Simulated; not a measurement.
**CdTe5: one candidate of a structure search**

Aim: relax a trial structure of CdTe5 and see where it ends.

Computed with an electronic-structure code (DFT PBE, scalar-relativistic, plane waves, PAW, unless a step's input says otherwise).

## (1) The structure to begin with

Symmetry: F-43m, No. 216, cubic system. The conventional cell has a = 9.035 Å, b = 9.035 Å, c = 9.035 Å, α = 90.00°, β = 90.00°, γ = 90.00°. Cd (site symmetry -43m) has 16 Te at 3.75 to 3.91 Å as nearest neighbours. Te (site symmetry -43m) has 12 Te at 3.74 Å and 4 Cd at 3.91 Å as nearest neighbours. Te (site symmetry 3m) is surrounded by 9 Te at 3.17 to 3.74 Å and 3 Cd at 3.75 Å.

As a file:

```
Cd Te
1.0
     0.00000    4.51759    4.51759
     4.51759    0.00000    4.51759
     4.51759    4.51759    0.00000
Cd Te
1 5
Cartesian
  0.0000 0.0000 0.0000
  2.2588 2.2588 2.2588
  5.6370 3.3982 3.3982
  5.6370 5.6370 5.6370
  3.3982 3.3982 5.6370
  3.3982 5.6370 3.3982
```

Recipe of the guess: species swapped into a database cell of DyCu5 (F-43m, No. 216), with Cd on the Dy sites and Te on the Cu sites. Its size is a rough estimate.

## (2) The guess as it stands, on a coarse mesh

File input.yaml:

```yaml
crystal:
  lattice:
    - [0.0, 4.51758696, 4.51758696]
    - [4.51758696, 0.0, 4.51758696]
    - [4.51758696, 4.51758696, 0.0]
  atoms:
    - { symbol: Cd, position: [0.0, 0.0, 0.0] }
    - { symbol: Te, position: [0.25, 0.25, 0.25] }
    - { symbol: Te, position: [0.12830949, 0.62389684, 0.62389684] }
    - { symbol: Te, position: [0.62389684, 0.62389684, 0.62389684] }
    - { symbol: Te, position: [0.62389684, 0.62389684, 0.12830949] }
    - { symbol: Te, position: [0.62389684, 0.12830949, 0.62389684] }
basis:
  ecutwfc: 420
kpoints:
  mp_grid: { grid: [4, 4, 4] }
hamiltonian:
  xc: pbe
scf:
  occupations: { method: gaussian, width: 0.1 }
  lower_state_search: "off"
output:
  forces: true
  stress: true
  eigenvalues: true
```

Command:

```sh
> dft run input.yaml --threads 1 --pin off --max-ram 2560MiB --backend cpu --events-out ev --progress --plain --runs-dir out
```

Log, shortened:

```text
Warning: RAYON_NUM_THREADS=1 ignored (pool sized by the plan → 1); use --threads N
[...]
Pseudopotentials: kind: paw
Pseudopotential: Cd, paw, valence charge 20, recommended cutoff 420 eV (normal), Cd.paw
Pseudopotential: Te, paw, valence charge 16, recommended cutoff 420 eV (normal), Te.paw
Functional definition: PBE
[...]
Crystal: 6 atoms, lattice volume = 184.395 Å³
Basis set: ecut = 420 eV, 3647 PW (Γ), exchange–correlation on 90×90×90 points (8 copies of the dense FFT grid, shifted against one another)
Bands: 60, of which v1, the nominal top of the filled ones, is band 50 counted from 1 (49 counted from 0)
Symmetry: 24 space group operations
Space group: F-43m (ITA 216), of the structure as read, at distance tolerance 5.7e-5 Å
k-points: 8 of 64 (time reversal used)
[...]
SCF iter   1: F=—  HF=-43151.266823 eV  |F-HF|=—  |Δ(HF+E_count)|=         —  Δρ=6.16e-3  dr2=3.18e-1  ethr=1.77e-3  ⟨swp⟩=9.0  Hψ=1979  notcnv=0  defer=3
[...]
SCF iter   8: F=-43151.233578 eV  HF=-43151.233578 eV  |F-HF|=4.39e-9  |Δ(HF+E_count)|=   6.37e-9  Δρ=2.57e-6  dr2=1.66e-8  ethr=1.00e-10  ⟨swp⟩=12.5  Hψ=2010  notcnv=0
[...]
SCF converged after 8 iterations
Free energy (F): -43151.233578 eV
[...]
E sigma→0 (E₀):  -43151.207907 eV
Entropy (-TS):   -0.051343 eV (-8.557 meV/atom)
Fermi energy:    9.917446 eV
[...]
--- Forces (eV/Å), atoms counted from 1 ---
  atom   1  Cd     0.00000000     0.00000000     0.00000000
  atom   2  Te     0.00000000    -0.00000000     0.00000000
  atom   3  Te     0.04428506    -0.04428506    -0.04428506
  atom   4  Te     0.04428506     0.04428506     0.04428506
  atom   5  Te    -0.04428506    -0.04428506     0.04428506
  atom   6  Te    -0.04428506     0.04428506    -0.04428506
[...]
--- Stress (GPa, compression-positive) ---
        0.564901       0.000000       0.000000
        0.000000       0.564901      -0.000000
        0.000000      -0.000000       0.564901
  P = ⅓ Tr σ = 0.5649 GPa (5.649 kbar)
--- Band table (eV; the first three rows and the last of 8) ---
[...]
```

Wall time 3.2 s (1 thread of Intel Xeon 6975P-C (Granite Rapids), shared host); peak memory 0.46 GiB.

The probe gives pressure 0.6 GPa, largest force 0.08 eV/Å, gap on this mesh none (metal). The coarse relaxation is skipped.

## (3) Final relaxation

Edit input.yaml of step 2 so:

```diff
@@ -15,3 +15,3 @@
 kpoints:
-  mp_grid: { grid: [4, 4, 4] }
+  mp_grid: { grid: [8, 8, 8] }
 hamiltonian:
@@ -20,3 +20,2 @@
   occupations: { method: gaussian, width: 0.1 }
-  lower_state_search: "off"
 output:
@@ -25 +24,6 @@
   eigenvalues: true
+relax:
+  adjacent_minimum: "off"
+  f_tol: 0.01
+  max_steps: 80
+  cell: { stress_tol: 0.05 }
```

Command:

```sh
> dft run input.yaml --threads 1 --pin off --max-ram 2560MiB --backend cpu --events-out ev --progress --plain --runs-dir out
```

Log:

```text
Warning: RAYON_NUM_THREADS=1 ignored (pool sized by the plan → 1); use --threads N
Engine: dft, x86_64-unknown-linux-gnu
[... 4 set-up lines as earlier in the session ...]
  parameter kappa = 0.804
  parameter beta = 0.06672455060314922
  exchange = pbe_x(kappa = kappa, mu = beta*pi^2/3)
  correlation = pbe_c(beta = beta)
Crystal: 6 atoms, lattice volume = 184.395 Å³
Basis set: ecut = 420 eV, 3647 PW (Γ), exchange–correlation on 90×90×90 points (8 copies of the dense FFT grid, shifted against one another)
Bands: 60, of which v1, the nominal top of the filled ones, is band 50 counted from 1 (49 counted from 0)
[... 2 set-up lines as earlier in the session ...]
k-points: 29 of 512 (time reversal used)
Non-local potential: Cd, projectors of the file, l = 0: 3, l = 1: 2, l = 2: 2, l = 3: 1
Non-local potential: Te, projectors of the file, l = 0: 2, l = 1: 2, l = 2: 2, l = 3: 2
PAW form: soft (Blöchl's): semilocal exchange-correlation on the pseudo side does not see the compensation charge
PAW one-centre angular grid: Cd, 590 points (default); XC on 64 Gauss nodes
PAW one-centre angular grid: Te, 590 points (default); XC on 64 Gauss nodes
Initial density: superposition of atomic densities (neutral atoms: chi_scale 0, normalization atom), corrected by the library's trained network
Initial wavefunctions: pseudopotential atomic-orbital guess
Functional: x = pbe(κ = 0.804, μ = 0.2195149727645171), c = pbe(β = 0.06672455060314922)
SCF iter   1: F=—  HF=-43151.586881 eV  |F-HF|=—  |Δ(HF+E_count)|=         —  Δρ=2.26e-3  dr2=2.93e-2  ethr=1.77e-3  ⟨swp⟩=9.0  Hψ=7182  notcnv=0  defer=11
preconditioner: auto → Kerker (q_TF=auto, 2.464 Å⁻¹)  [metal: Δε(μ)=0.005 eV  Ē_g=8.939 eV  σ=0.100 eV  W_gap=0.03  n_scr=58 (ndim 8)  ℏωp=17.7 eV  f_vac=0.000  D(μ)=8.33/eV (n_scr^D=64)]
SCF iter   2: F=—  HF=-43151.584246 eV  |F-HF|=—  |Δ(HF+E_count)|=   2.63e-3  Δρ=1.38e-3  dr2=1.01e-2  ethr=2.93e-5  ⟨swp⟩=2.0  Hψ=2530  notcnv=0  defer=15
SCF iter   3: F=—  HF=-43151.582757 eV  |F-HF|=—  |Δ(HF+E_count)|=   1.49e-3  Δρ=3.22e-4  dr2=6.22e-4  ethr=1.01e-5  ⟨swp⟩=2.0  Hψ=1772  notcnv=0  defer=15
SCF iter   4: F=—  HF=-43151.582691 eV  |F-HF|=—  |Δ(HF+E_count)|=   6.65e-5  Δρ=1.27e-4  dr2=2.82e-5  ethr=6.22e-7  ⟨swp⟩=2.1  Hψ=2058  notcnv=0  defer=15
SCF iter   5: F=—  HF=-43151.582773 eV  |F-HF|=—  |Δ(HF+E_count)|=   8.20e-5  Δρ=4.26e-5  dr2=4.70e-6  ethr=2.82e-8  ⟨swp⟩=2.0  Hψ=2168  notcnv=0  defer=15
SCF iter   6: F=—  HF=-43151.582774 eV  |F-HF|=—  |Δ(HF+E_count)|=   1.42e-6  Δρ=1.34e-5  dr2=4.55e-7  ethr=4.70e-9  ⟨swp⟩=2.0  Hψ=2259  notcnv=0  defer=15
SCF iter   7: F=-43151.582774 eV  HF=-43151.582774 eV  |F-HF|=1.49e-8  |Δ(HF+E_count)|=   4.42e-8  Δρ=5.01e-6  dr2=6.31e-8  ethr=1.00e-10  ⟨swp⟩=12.2  Hψ=7684  notcnv=0
SCF 1 converged in 7 iterations: F = -43151.582774 eV  dr2 = 6.31e-8
relax step   1: F+E_penalty+E_count = -43151.58277429 eV  Δ(F+E_penalty+E_count) = +0.000e0 eV  max|allowed force component| = 3.412e-2 eV/Å  Δτ_max = 0.0000 Å  P = -0.050 GPa  Ω = 184.395 Å³  (7 SCF iters, dr2 threshold 1.00e-7 eV, accepted)
Crystal: 6 atoms, lattice volume = 184.132 Å³
Initial density: handed on by an earlier stage of this run
Initial wavefunctions: those handed on with the density
iter 1 solved again at ethr=1.07e-7 eV; its pass at ethr=3.10e-3 eV (dr2=1.07e-4 eV) is discarded
SCF iter   1: F=—  HF=-43151.584052 eV  |F-HF|=—  |Δ(HF+E_count)|=         —  Δρ=2.23e-4  dr2=1.04e-4  ethr=1.07e-7  ⟨swp⟩=3.0  Hψ=8323  notcnv=0
preconditioner: auto → Kerker (q_TF=auto, 2.464 Å⁻¹)  [metal: Δε(μ)=0.008 eV  Ē_g=8.921 eV  σ=0.100 eV  W_gap=0.05  n_scr=58 (ndim 8)  ℏωp=17.7 eV  f_vac=0.000  D(μ)=8.69/eV (n_scr^D=64)]
SCF iter   2: F=—  HF=-43151.584069 eV  |F-HF|=—  |Δ(HF+E_count)|=   1.67e-5  Δρ=1.41e-4  dr2=4.41e-5  ethr=1.04e-7  ⟨swp⟩=1.0  Hψ=1740  notcnv=0
SCF iter   3: F=—  HF=-43151.584115 eV  |F-HF|=—  |Δ(HF+E_count)|=   4.66e-5  Δρ=1.66e-5  dr2=1.24e-6  ethr=4.41e-8  ⟨swp⟩=1.5  Hψ=1802  notcnv=0
SCF iter   4: F=—  HF=-43151.584115 eV  |F-HF|=—  |Δ(HF+E_count)|=   4.55e-9  Δρ=5.59e-6  dr2=1.02e-7  ethr=1.24e-9  ⟨swp⟩=2.0  Hψ=2247  notcnv=0
iter 5 did not close the SCF: its close was put off for the readings that it lacked (scf_convergence_deferred on its scf_iter line)
SCF iter   5: F=-43151.584115 eV  HF=-43151.584115 eV  |F-HF|=4.93e-9  |Δ(HF+E_count)|=   6.93e-9  Δρ=1.84e-6  dr2=8.92e-9  ethr=1.02e-10  ⟨swp⟩=2.0  Hψ=3166  notcnv=0
SCF iter   6: F=-43151.584115 eV  HF=-43151.584115 eV  |F-HF|=6.40e-10  |Δ(HF+E_count)|=  3.49e-10  Δρ=7.45e-7  dr2=1.13e-9  ethr=8.92e-12  ⟨swp⟩=3.8  Hψ=7166  notcnv=0
SCF 2 converged in 6 iterations: F = -43151.584115 eV  dr2 = 1.13e-9
relax step   2: F+E_penalty+E_count = -43151.58411516 eV  Δ(F+E_penalty+E_count) = -1.341e-3 eV  max|allowed force component| = 1.231e-2 eV/Å  Δτ_max = 0.0077 Å  P = -0.013 GPa  Ω = 184.132 Å³  energy of the carried Pulay correction = +5.122e-5 eV  (6 SCF iters, dr2 threshold 7.28e-8 eV, accepted)
Crystal: 6 atoms, lattice volume = 184.036 Å³
iter 1 solved again at ethr=3.48e-8 eV; its pass at ethr=3.10e-3 eV (dr2=3.48e-5 eV) is discarded
SCF iter   1: F=—  HF=-43151.584259 eV  |F-HF|=—  |Δ(HF+E_count)|=         —  Δρ=1.26e-4  dr2=3.50e-5  ethr=3.48e-8  ⟨swp⟩=4.0  Hψ=8454  notcnv=0
preconditioner: auto → Kerker (q_TF=auto, 2.465 Å⁻¹)  [metal: Δε(μ)=0.005 eV  Ē_g=8.924 eV  σ=0.100 eV  W_gap=0.03  n_scr=58 (ndim 8)  ℏωp=17.7 eV  f_vac=0.000  D(μ)=8.74/eV (n_scr^D=64)]
SCF iter   2: F=—  HF=-43151.584261 eV  |F-HF|=—  |Δ(HF+E_count)|=   2.02e-6  Δρ=7.94e-5  dr2=1.47e-5  ethr=3.48e-8  ⟨swp⟩=1.0  Hψ=1740  notcnv=0
SCF iter   3: F=—  HF=-43151.584259 eV  |F-HF|=—  |Δ(HF+E_count)|=   2.38e-6  Δρ=9.55e-6  dr2=3.96e-7  ethr=1.47e-8  ⟨swp⟩=1.4  Hψ=1753  notcnv=0
SCF iter   4: F=—  HF=-43151.584315 eV  |F-HF|=—  |Δ(HF+E_count)|=   5.63e-5  Δρ=3.42e-6  dr2=3.90e-8  ethr=3.96e-10  ⟨swp⟩=2.0  Hψ=2128  notcnv=0
iter 5 did not close the SCF: its close was put off for the readings that it lacked (scf_convergence_deferred on its scf_iter line)
SCF iter   5: F=-43151.584315 eV  HF=-43151.584315 eV  |F-HF|=1.60e-9  |Δ(HF+E_count)|=   2.29e-9  Δρ=1.09e-6  dr2=3.24e-9  ethr=3.90e-11  ⟨swp⟩=2.0  Hψ=3167  notcnv=0
SCF iter   6: F=-43151.584315 eV  HF=-43151.584315 eV  |F-HF|=2.11e-10  |Δ(HF+E_count)|=  7.28e-11  Δρ=4.25e-7  dr2=4.16e-10  ethr=3.24e-12  ⟨swp⟩=3.8  Hψ=7095  notcnv=0
SCF 3 converged in 6 iterations: F = -43151.584315 eV  dr2 = 4.16e-10
relax step   3: F+E_penalty+E_count = -43151.58431527 eV  Δ(F+E_penalty+E_count) = -2.001e-4 eV  max|allowed force component| = 4.266e-4 eV/Å  Δτ_max = 0.0043 Å  P = +0.001 GPa  Ω = 184.036 Å³  energy of the carried Pulay correction = +6.988e-5 eV  (6 SCF iters, dr2 threshold 9.47e-9 eV, accepted)
Initial wavefunctions: pseudopotential atomic-orbital guess (no wavefunctions were taken with the density)
iter 1 solved again at ethr=3.18e-7 eV; its pass at ethr=3.10e-3 eV (dr2=3.18e-4 eV) is discarded
SCF iter   1: F=—  HF=-43151.584198 eV  |F-HF|=—  |Δ(HF+E_count)|=         —  Δρ=3.08e-6  dr2=3.75e-9  ethr=3.18e-7  ⟨swp⟩=3.9  Hψ=11554  notcnv=0
eigensolver tolerance schedule: the retry pair's looser diagonalisation over-reported the residual by 84899.37 of it (diagonalisation noise at an unbounded share of the residual, at the tolerance the schedule requests for it); recorded, not acted on — ethr = c·dr2/N_el stays at c = 1.0e-1
SCF iter   2: F=—  HF=-43151.584237 eV  |F-HF|=—  |Δ(HF+E_count)|=   3.93e-5  Δρ=1.46e-6  dr2=9.65e-10  ethr=3.75e-12  ⟨swp⟩=4.1  Hψ=5171  notcnv=0
SCF iter   3: F=—  HF=-43151.584237 eV  |F-HF|=—  |Δ(HF+E_count)|=  7.13e-10  Δρ=4.52e-7  dr2=1.60e-10  ethr=1.00e-12  ⟨swp⟩=2.0  Hψ=3039  notcnv=0
iter 4 did not close the SCF: its close was put off for the readings that it lacked (scf_convergence_deferred on its scf_iter line)
SCF iter   4: F=-43151.584237 eV  HF=-43151.584237 eV  |F-HF|=2.91e-11  |Δ(HF+E_count)|=  5.82e-11  Δρ=1.47e-7  dr2=3.28e-11  ethr=1.00e-12  ⟨swp⟩=1.0  Hψ=1740  notcnv=0
iter 5 did not close the SCF: its close was put off for the readings that it lacked (scf_convergence_deferred on its scf_iter line)
SCF iter   5: F=-43151.584237 eV  HF=-43151.584237 eV  |F-HF|=7.28e-12  |Δ(HF+E_count)|=  2.18e-11  Δρ=2.99e-8  dr2=2.84e-12  ethr=1.00e-12  ⟨swp⟩=1.0  Hψ=1740  notcnv=0
iter 6 did not close the SCF: its close was put off for the readings that it lacked (scf_convergence_deferred on its scf_iter line)
SCF iter   6: F=-43151.584237 eV  HF=-43151.584237 eV  |F-HF|=7.28e-12  |Δ(HF+E_count)|=  7.28e-12  Δρ=7.95e-9  dr2=1.95e-13  ethr=1.00e-12  ⟨swp⟩=1.0  Hψ=1740  notcnv=0
iter 7 did not close the SCF: its close was put off for the readings that it lacked (scf_convergence_deferred on its scf_iter line)
SCF iter   7: F=-43151.584237 eV  HF=-43151.584237 eV  |F-HF|=7.28e-12  |Δ(HF+E_count)|=    0.00e0  Δρ=2.79e-9  dr2=2.04e-14  ethr=1.00e-12  ⟨swp⟩=1.0  Hψ=1740  notcnv=0
SCF iter   8: F=-43151.584237 eV  HF=-43151.584237 eV  |F-HF|=2.18e-11  |Δ(HF+E_count)|=  7.28e-12  Δρ=8.97e-10  dr2=2.46e-15  ethr=1.00e-12  ⟨swp⟩=3.2  Hψ=4254  notcnv=0
SCF 4 converged in 8 iterations: F = -43151.584237 eV  dr2 = 2.46e-15
relax step   4: F+E_penalty+E_count = -43151.58423722 eV  Δ(F+E_penalty+E_count) = +7.805e-5 eV  max|allowed force component| = 4.273e-4 eV/Å  Δτ_max = 0.0000 Å  P = +0.001 GPa  Ω = 184.036 Å³  stress off target by 1.22e-3 GPa  SCF on the basis re-selected at this cell (its energy is not comparable with the rows above)  (8 SCF iters)
basis re-selected at this cell: Δ(F+E_penalty+E_count) = +7.805e-5 eV, ΔP = +0.000 GPa vs the last step (what re-selecting the basis moved, of the pressure what is left beyond the Pulay correction that the steps carried, after the strain that the cell walked since its last selection, with what the two solves' SCF thresholds leave and, on support functions, any second-order correction that the steps lacked; it is no measure of the basis error at this ecutwfc). This SCF's stress stands 1.22e-3 GPa from its target on what of the cell is left free (relax.cell.stress_tol is 5.00e-2 GPa) and its largest allowed force component is 4.27e-4 eV/Å (relax.f_tol is 1.00e-2 eV/Å): within both
SCF converged after 8 iterations
Free energy (F): -43151.584237 eV
Harris-Foulkes:  -43151.584237 eV  (|F-HF|=2.18e-11)
Internal energy: -43151.540533 eV  (E = F + TS)
E sigma→0 (E₀):  -43151.562385 eV
Entropy (-TS):   -0.043704 eV (-7.284 meV/atom)
Fermi energy:    9.913762 eV
--- Per-component energies (eV) ---
  E_band       = -1709.788376
  E_kinetic    = 1404.315330
  E_local      = -9191.771943  (includes V_loc(G=0)·N_el)
  E_nonlocal   = -1520.254786
  E_hartree    = 5387.023170
  E_xc         = -795.566227
  E_vxc        = -738.578332  (∫ρ·V_xc dr)
  E_paw        = -27393.052974  (= ΣΔE_a)
  E_vpaw       = -2437.544242  (= ΣTr[D̂ρ^β])
  E_aug_tail   = -0.000743  (compensation charges beyond the density's cutoff)
  E_ewald      = -11042.232362
  E_smearing   = -0.043704  (= −TS)
  E_closure    = -0.000000  (closes the sum)
  Σ components = -43151.584237   (vs F -43151.584237, Δ=0.00e0)
--- Forces (eV/Å), atoms counted from 1 ---
  atom   1  Cd     0.00000000    -0.00000000     0.00000000
  atom   2  Te     0.00000000    -0.00000000    -0.00000000
  atom   3  Te    -0.00042733     0.00042733     0.00042733
  atom   4  Te    -0.00042733    -0.00042733    -0.00042733
  atom   5  Te     0.00042733     0.00042733    -0.00042733
  atom   6  Te     0.00042733    -0.00042733     0.00042733
  max |Σ_I F_I| component: 3.00e-17 eV/Å
--- Stress (GPa, compression-positive) ---
        0.001225       0.000000       0.000000
        0.000000       0.001225       0.000000
        0.000000       0.000000       0.001225
  P = ⅓ Tr σ = 0.0012 GPa (0.012 kbar)
--- Band table (eV; the first three rows and the last of 29) ---
  k-point 0: bands = ["-92.2225", "-53.2846", "-53.2846", "-53.2846", "-27.6866", "-27.6595", "-27.6595", "-27.6595", "-27.6515", "-27.6515", "-27.6168", "-27.6168", "-27.6168", "-27.5943", "-27.5943", "-27.5943", "-27.5808", "-27.5808", "-27.5808", "-27.5729", "-27.5729", "-27.5607", "-27.5607", "-27.5607", "-26.5966", "-26.5966", "-26.5966", "-26.5961", "-26.5961", "-3.8791", "-0.4997", "-0.4997", "-0.4997", "-0.1548", "1.8736", "1.8736", "1.8930", "1.8930", "1.8930", "2.8859", "5.0451", "5.0451", "5.0451", "6.6649", "6.6649", "8.1621", "8.4770", "8.4770", "8.4770", "11.2718", "11.2718", "11.2718", "11.9470", "11.9470", "11.9470", "14.6585", "14.6585", "14.6585", "15.3389", "16.3276"]
  k-point 1: bands = ["-92.2225", "-53.2846", "-53.2846", "-53.2846", "-27.6851", "-27.6589", "-27.6584", "-27.6584", "-27.6502", "-27.6502", "-27.6189", "-27.6170", "-27.6170", "-27.5957", "-27.5957", "-27.5943", "-27.5808", "-27.5804", "-27.5804", "-27.5730", "-27.5730", "-27.5617", "-27.5617", "-27.5607", "-26.5966", "-26.5966", "-26.5966", "-26.5961", "-26.5961", "-3.8178", "-0.7461", "-0.5144", "-0.5144", "-0.1642", "1.8720", "1.8720", "1.9001", "1.9006", "1.9006", "3.1382", "5.1269", "5.1269", "5.1596", "6.5875", "6.5875", "7.8189", "8.6903", "8.6903", "9.0287", "10.9000", "10.9000", "11.2817", "11.4055", "11.9286", "11.9286", "14.1204", "14.5689", "14.5689", "15.6916", "16.5512"]
  k-point 2: bands = ["-92.2225", "-53.2846", "-53.2846", "-53.2845", "-27.6813", "-27.6566", "-27.6566", "-27.6566", "-27.6453", "-27.6453", "-27.6248", "-27.6177", "-27.6177", "-27.5999", "-27.5999", "-27.5943", "-27.5809", "-27.5792", "-27.5792", "-27.5733", "-27.5733", "-27.5645", "-27.5645", "-27.5607", "-26.5966", "-26.5966", "-26.5966", "-26.5961", "-26.5961", "-3.6432", "-1.2736", "-0.5489", "-0.5489", "-0.1935", "1.8753", "1.8753", "1.9113", "1.9113", "1.9118", "3.6247", "5.2867", "5.2867", "5.5300", "6.5752", "6.5752", "7.7480", "9.0734", "9.0734", "9.2880", "10.0728", "10.0728", "10.7707", "11.3059", "12.0336", "12.0336", "13.1723", "14.3537", "14.3537", "15.9983", "16.7657"]
  k-point 28: bands = ["-92.2225", "-53.2846", "-53.2846", "-53.2846", "-27.6629", "-27.6616", "-27.6485", "-27.6482", "-27.6346", "-27.6334", "-27.6303", "-27.6295", "-27.6145", "-27.6136", "-27.6053", "-27.6053", "-27.5788", "-27.5786", "-27.5749", "-27.5746", "-27.5720", "-27.5715", "-27.5670", "-27.5670", "-26.5966", "-26.5966", "-26.5966", "-26.5961", "-26.5961", "-2.6599", "-2.5991", "-1.0338", "-0.7265", "-0.0903", "1.8941", "1.9011", "1.9089", "1.9090", "1.9137", "5.2206", "5.2516", "5.3706", "6.8600", "7.3158", "7.4270", "7.6206", "7.7110", "8.9395", "9.5894", "9.7255", "10.1299", "10.1835", "10.2395", "10.7985", "10.8813", "13.0125", "14.1721", "14.5304", "16.2685", "16.3623"]
--- Relaxed structure (3 steps of the walk, 3 accepted, 1 SCFs on fresh bases) ---
  F+E_penalty+E_count = -43151.58423722 eV   max|allowed force component| = 4.273e-4 eV/Å   (the final SCF, on the basis selected at the relaxed cell)
  cell:  # Å, volume = 184.0358 Å³
    - [-3.897959605165126e-33, 4.514650245224937, 4.514650245224937]
    - [4.514650245224937, -2.5476860164477835e-35, 4.514650245224937]
    - [4.514650245224937, 4.514650245224937, -3.464852982369001e-33]
  atoms:
    - { symbol: Cd, position: [1.5999724072243377e-20, 6.399889628897577e-20, -1.5999724072243383e-20] }
    - { symbol: Te, position: [0.25, 0.25, 0.25] }
    - { symbol: Te, position: [0.12601336314967704, 0.624662212283441, 0.624662212283441] }
    - { symbol: Te, position: [0.624662212283441, 0.624662212283441, 0.624662212283441] }
    - { symbol: Te, position: [0.624662212283441, 0.624662212283441, 0.12601336314967704] }
    - { symbol: Te, position: [0.624662212283441, 0.12601336314967704, 0.624662212283441] }
```

Wall time 51 s (1 thread of Intel Xeon 6975P-C (Granite Rapids), shared host); peak memory 0.6 GiB.

Step by step:

| step | energy from step 1 (eV/cell) | largest force component (eV/Å) | pressure (GPa) | volume (Å³) |
| --- | --- | --- | --- | --- |
| 1 | 0.0000 | 0.0341 | -0.05 | 184.40 |
| 2 | -0.0013 | 0.0123 | -0.01 | 184.13 |
| 3 | -0.0015 | 0.0004 | 0.00 | 184.04 |
| 4 | -0.0015 | 0.0004 | 0.00 | 184.04 |

Step 1 is the start. Step 4 repeats the geometry before it on a plane-wave basis chosen anew for that cell, so its energy need not be comparable with the rows above.

Lengths and angles in the start's conventional setting:

|  | before | after | change |
| --- | --- | --- | --- |
| a (Å) | 9.035 | 9.029 | -0.1 % |
| b (Å) | 9.035 | 9.029 | -0.1 % |
| c (Å) | 9.035 | 9.029 | -0.1 % |
| volume (Å³/atom) | 30.73 | 30.67 | -0.2 % |
| shortest distance (Å) | 3.166 | 3.184 | +0.6 % |
| space group (0.01 Å) | F-43m | F-43m | same |

The run keeps the 24 symmetry operations of the start, so it could not have lowered the symmetry.

(Part 1 of 2 ends here.)
